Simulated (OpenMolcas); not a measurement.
# Ag⁴⁺ among point charges: CASSCF and CASPT2 levels and susceptibility

How does a field of 5 point charges split the states of Ag⁴⁺, and what χT follows?

Program: OpenMolcas 26.06. Level of theory: state-averaged CASSCF and CASPT2, spin-orbit coupling by RASSI with atomic mean-field integrals. These are calculated values, not measurements, unless marked.

**1. What is computed**

```
Species                           : Ag⁴⁺ (silver, Z = 47, 43 electrons)
Basis                             : ANO-RCC-VDZP [6s5p3d1f], 43 functions
Scalar Hamiltonian                : DKH2, point nucleus
Inactive shells                   : 1s 2s 2p 3s 3p 3d 4s 4p
Active space                      : 7 electrons in 5 orbitals (4d)
Some configurations of this space : 4d7
Orbitals                          : optimised for each spin and parity, averaged over all roots
```

Outer shells as boxes (Hund's rule):

4d7
```
4d [↑↓][↑↓][↑ ][↑ ][↑ ]
```

The ion sits among 5 point charges of -2 e arranged as a trigonal bipyramid (D3h), 1.65 Å from the ion, with the axial distance 1.402 Å.

Each step is its own input file, run in one work folder so that later steps find the files of earlier ones. Labels, J, g values, rates, χT and fits are worked out afterwards by a script from the matrices that RASSI stores.

**2. One- and two-electron integrals**

Contents of a.inp:

```
&GATEWAY
Coord
1

Ag 0.0 0.0 0.0
Basis=ANO-RCC-VDZP
Group=NoSym
NoMove
AngMom=0.0 0.0 0.0
AMFI
XField
5 Angstrom 0
1.650000 0.000000 0.000000 -2.000000
-0.825000 1.428942 0.000000 -2.000000
-0.825000 -1.428942 0.000000 -2.000000
0.000000 0.000000 1.402500 -2.000000
0.000000 0.000000 -1.402500 -2.000000
&SEWARD
```

What it wrote:

```text
Basis set label: AG.ANO-RCC...6S5P3D1F.

      Electronic valence basis set:
      ------------------
      Associated Effective Charge  47.000000 au
      Associated Actual Charge     47.000000 au
      Nuclear Model: Point charge

      Shell  nPrim  nBasis  Cartesian Spherical Contaminant
         s      21       6        X
         p      18       5        X
         d      13       3                 X
         f       6       1                 X
                  Relativistic Douglas-Kroll-Hess integrals:
                    - DKH order of Hamiltonian: 2
                    - DKH order of Properties : 0
                  Atomic mean-field integrals
```

**3. Reference wave functions, quartets, 10 roots**

Contents of a.inp:

```
&RASSCF
FileOrb=start.orb
Symmetry=1
Spin=4
nActEl=7 0 0
Inactive=18
Ras2=5
CIRoot=10 10 1
SDav=10
CIMx=300
Iter=120 100
PrWF=0.3
OrbListing=Nothing
MaxOrb=0
>>> COPY $Project.JobIph JOB001
```

start.orb holds the contracted functions of the basis, ordered by shell, or the orbitals of the step before.

What it wrote:

```text
Wave function specifications:
      -----------------------------

      Number of closed shell electrons          36
      Number of electrons in active shells       7
      Max number of holes in RAS1 space          0
      Max nr of electrons in RAS3 space          0
      Number of inactive orbitals               18
      Number of active orbitals                  5
      Number of secondary orbitals              20
      Spin quantum number                      1.5
      State symmetry                             1
Orbital specifications:
      -----------------------

      Symmetry species                           1
                                                 a
      Frozen orbitals                            0
      Inactive orbitals                         18
      Active orbitals                            5
      RAS1 orbitals                              0
      RAS2 orbitals                              5
      RAS3 orbitals                              0
      Secondary orbitals                        20
      Deleted orbitals                           0
      Number of basis functions                 43
      Number of CSFs                            10
      Number of root(s) required                10
      Iter CI   SX   CI       RASSCF       Energy    max ROT     max BLB   max BLB  Level Ln srch  Step   QN
          iter iter root      energy       change     param      element    value   shift minimum  type update
 Nr of preliminary CI iterations:   1
      Total energies have been shifted. Add                -5000.00 au
        1   1    9    0  -321.14810780    0.00E+00   1.82E-01*  21  34 1  7.49E-01*  0.16   0.00    SX    NO
        2   1   10    0  -321.63363138   -4.86E-01* -6.20E-02   17  30 1  1.87E-01*  0.38   0.00    SX    NO
        3   1    9    0  -321.66204115   -2.84E-02*  4.73E-02   21  34 1  4.41E-02*  0.30   0.00    SX    NO
        4   1    9    0  -321.66701875   -4.98E-03*  4.46E-02   21  25 1 -2.50E-02*  0.31   0.00    SX    NO
        5   1    8    0  -321.66903590   -2.02E-03*  1.14E-01*  21  25 1 -1.78E-02*  0.29   2.29    QN   YES
        6   1    9    0  -321.67180692   -2.77E-03* -4.93E-02   17  30 1 -1.65E-02*  0.26   1.20    QN   YES
        7   1    9    0  -321.67268063   -8.74E-04* -2.60E-02   17  30 1 -1.10E-02*  0.25   1.72    QN   YES
        8   1    8    0  -321.67320727   -5.27E-04*  8.07E-03   21  24 1 -4.64E-03*  0.24   1.25    QN   YES
        9   1    7    0  -321.67325986   -5.26E-05*  2.23E-03   21  24 1 -1.22E-03*  0.24   1.19    QN   YES
       10   1    7    0  -321.67326366   -3.81E-06*  2.85E-04   22  35 1 -2.38E-04*  0.24   1.11    QN   YES
       11   1    7    0  -321.67326389   -2.26E-07*  1.52E-04   21  34 1  7.74E-05   0.24   1.07    QN   YES
       12   1    5    0  -321.67326391   -1.54E-08* -3.14E-05   23  26 1  1.37E-05   0.24   1.08    QN   YES
       13   1    4    0  -321.67326391   -7.10E-10  -4.32E-06   21  34 1 -3.07E-06   0.24   1.12    QN   YES
      Convergence after 13 iterations
       14   1    4    0  -321.67326391   -2.46E-11  -4.32E-06   21  34 1 -7.08E-07   0.24   1.12    QN   YES
      Natural orbitals and occupation numbers for root  1
      sym 1:   1.500000   1.500000   1.000000   1.500000   1.500000
      Natural orbitals and occupation numbers for root  2
      sym 1:   1.500000   1.500000   1.000000   1.500000   1.500000
      Natural orbitals and occupation numbers for root  3
      sym 1:   1.674769   1.325231   1.000000   1.325231   1.674769
::    RASSCF root number  1 Total energy:  -5321.73361613
::    RASSCF root number  2 Total energy:  -5321.73350137
::    RASSCF root number  3 Total energy:  -5321.72859748
::    RASSCF root number  4 Total energy:  -5321.71318884
::    RASSCF root number  5 Total energy:  -5321.71318884
::    RASSCF root number  6 Total energy:  -5321.66769890
::    RASSCF root number  7 Total energy:  -5321.64973556
::    RASSCF root number  8 Total energy:  -5321.64973555
::    RASSCF root number  9 Total energy:  -5321.57168820
::    RASSCF root number 10 Total energy:  -5321.57168820
```

**4. CASSCF: doublets, 40 roots**

Contents of a.inp:

```
&RASSCF
FileOrb=start.orb
Symmetry=1
Spin=2
nActEl=7 0 0
Inactive=18
Ras2=5
CIRoot=40 40 1
SDav=40
CIMx=300
Iter=120 100
PrWF=0.3
OrbListing=Nothing
MaxOrb=0
>>> COPY $Project.JobIph JOB002
```

What it wrote:

```text
Wave function specifications:
      -----------------------------

      Number of closed shell electrons          36
      Number of electrons in active shells       7
      Max number of holes in RAS1 space          0
      Max nr of electrons in RAS3 space          0
      Number of inactive orbitals               18
      Number of active orbitals                  5
      Number of secondary orbitals              20
      Spin quantum number                      0.5
      State symmetry                             1
Orbital specifications:
      -----------------------

      Symmetry species                           1
                                                 a
      Frozen orbitals                            0
      Inactive orbitals                         18
      Active orbitals                            5
      RAS1 orbitals                              0
      RAS2 orbitals                              5
      RAS3 orbitals                              0
      Secondary orbitals                        20
      Deleted orbitals                           0
      Number of basis functions                 43
      Number of CSFs                            40
      Number of root(s) required                40
      Iter CI   SX   CI       RASSCF       Energy    max ROT     max BLB   max BLB  Level Ln srch  Step   QN
          iter iter root      energy       change     param      element    value   shift minimum  type update
 Nr of preliminary CI iterations:   1
      Total energies have been shifted. Add                -5000.00 au
        1   1   11    0  -321.56773339    0.00E+00  -1.68E-02   20  33 1 -1.16E-02*  0.19   0.00    SX    NO
        2   1   10    0  -321.56815909   -4.26E-04* -2.97E-03   18  31 1 -1.06E-02*  0.17   0.00    SX    NO
        3   1   10    0  -321.56828823   -1.29E-04* -6.51E-03   21  25 1 -2.57E-03*  0.17   0.00    SX    NO
        4   1   10    0  -321.56834026   -5.20E-05* -1.78E-03   18  31 1 -3.06E-03*  0.17   0.00    SX    NO
        5   1    9    0  -321.56836223   -2.20E-05*  3.92E-03   21  25 1 -1.06E-03*  0.17   1.15    QN   YES
        6   1    8    0  -321.56837610   -1.39E-05*  2.41E-03   17  29 1  5.48E-04*  0.17   1.62    LS   YES
        7   1    8    0  -321.56837851   -2.41E-06*  6.13E-05   18  31 1  4.17E-04*  0.16   1.01    QN   YES
        8   1    6    0  -321.56837867   -1.56E-07*  1.35E-05   17  29 1  2.12E-05   0.16   1.04    QN   YES
        9   1    5    0  -321.56837867   -1.23E-09  -6.55E-06   21  24 1  5.20E-06   0.16   1.33    QN   YES
      Convergence after  9 iterations
       10   1    5    0  -321.56837867   -1.44E-10  -6.55E-06   18  31 1 -1.71E-06   0.16   1.33    QN   YES
      Natural orbitals and occupation numbers for root  1
      sym 1:   1.980922   1.987345   0.039839   1.987311   1.004582
      Natural orbitals and occupation numbers for root  2
      sym 1:   1.980923   1.987311   1.987345   0.039841   1.004580
      Natural orbitals and occupation numbers for root  3
      sym 1:   1.950171   1.928401   0.143854   1.067653   1.909922
::    RASSCF root number  1 Total energy:  -5321.72574120
::    RASSCF root number  2 Total energy:  -5321.72574120
::    RASSCF root number  3 Total energy:  -5321.71054100
::    RASSCF root number  4 Total energy:  -5321.71054100
::    RASSCF root number  5 Total energy:  -5321.65791250
::    RASSCF root number  6 Total energy:  -5321.65662688
::    RASSCF root number  7 Total energy:  -5321.65661368
::    RASSCF root number  8 Total energy:  -5321.64638445
::    RASSCF root number  9 Total energy:  -5321.64638445
::    RASSCF root number 10 Total energy:  -5321.64028719
::    RASSCF root number 11 Total energy:  -5321.62983886
::    RASSCF root number 12 Total energy:  -5321.62983886
::    RASSCF root number 13 Total energy:  -5321.61618424
::    RASSCF root number 14 Total energy:  -5321.61618424
::    RASSCF root number 15 Total energy:  -5321.61599803
::    RASSCF root number 16 Total energy:  -5321.61577510
::    RASSCF root number 17 Total energy:  -5321.61058578
::    RASSCF root number 18 Total energy:  -5321.61058578
::    RASSCF root number 19 Total energy:  -5321.58185798
::    RASSCF root number 20 Total energy:  -5321.56705614
::    RASSCF root number 21 Total energy:  -5321.56705614
::    RASSCF root number 22 Total energy:  -5321.56030274
::    RASSCF root number 23 Total energy:  -5321.56030274
::    RASSCF root number 24 Total energy:  -5321.55923724
::    RASSCF root number 25 Total energy:  -5321.55807789
::    RASSCF root number 26 Total energy:  -5321.55807789
::    RASSCF root number 27 Total energy:  -5321.52424424
::    RASSCF root number 28 Total energy:  -5321.52424424
::    RASSCF root number 29 Total energy:  -5321.52371886
::    RASSCF root number 30 Total energy:  -5321.49485132
```

(Continued in part 2 of 2.)

Cost: of two timed runs behind this, the shorter needed 5.2 s of wall time and the longer 11 s, on one thread (processor not recorded).
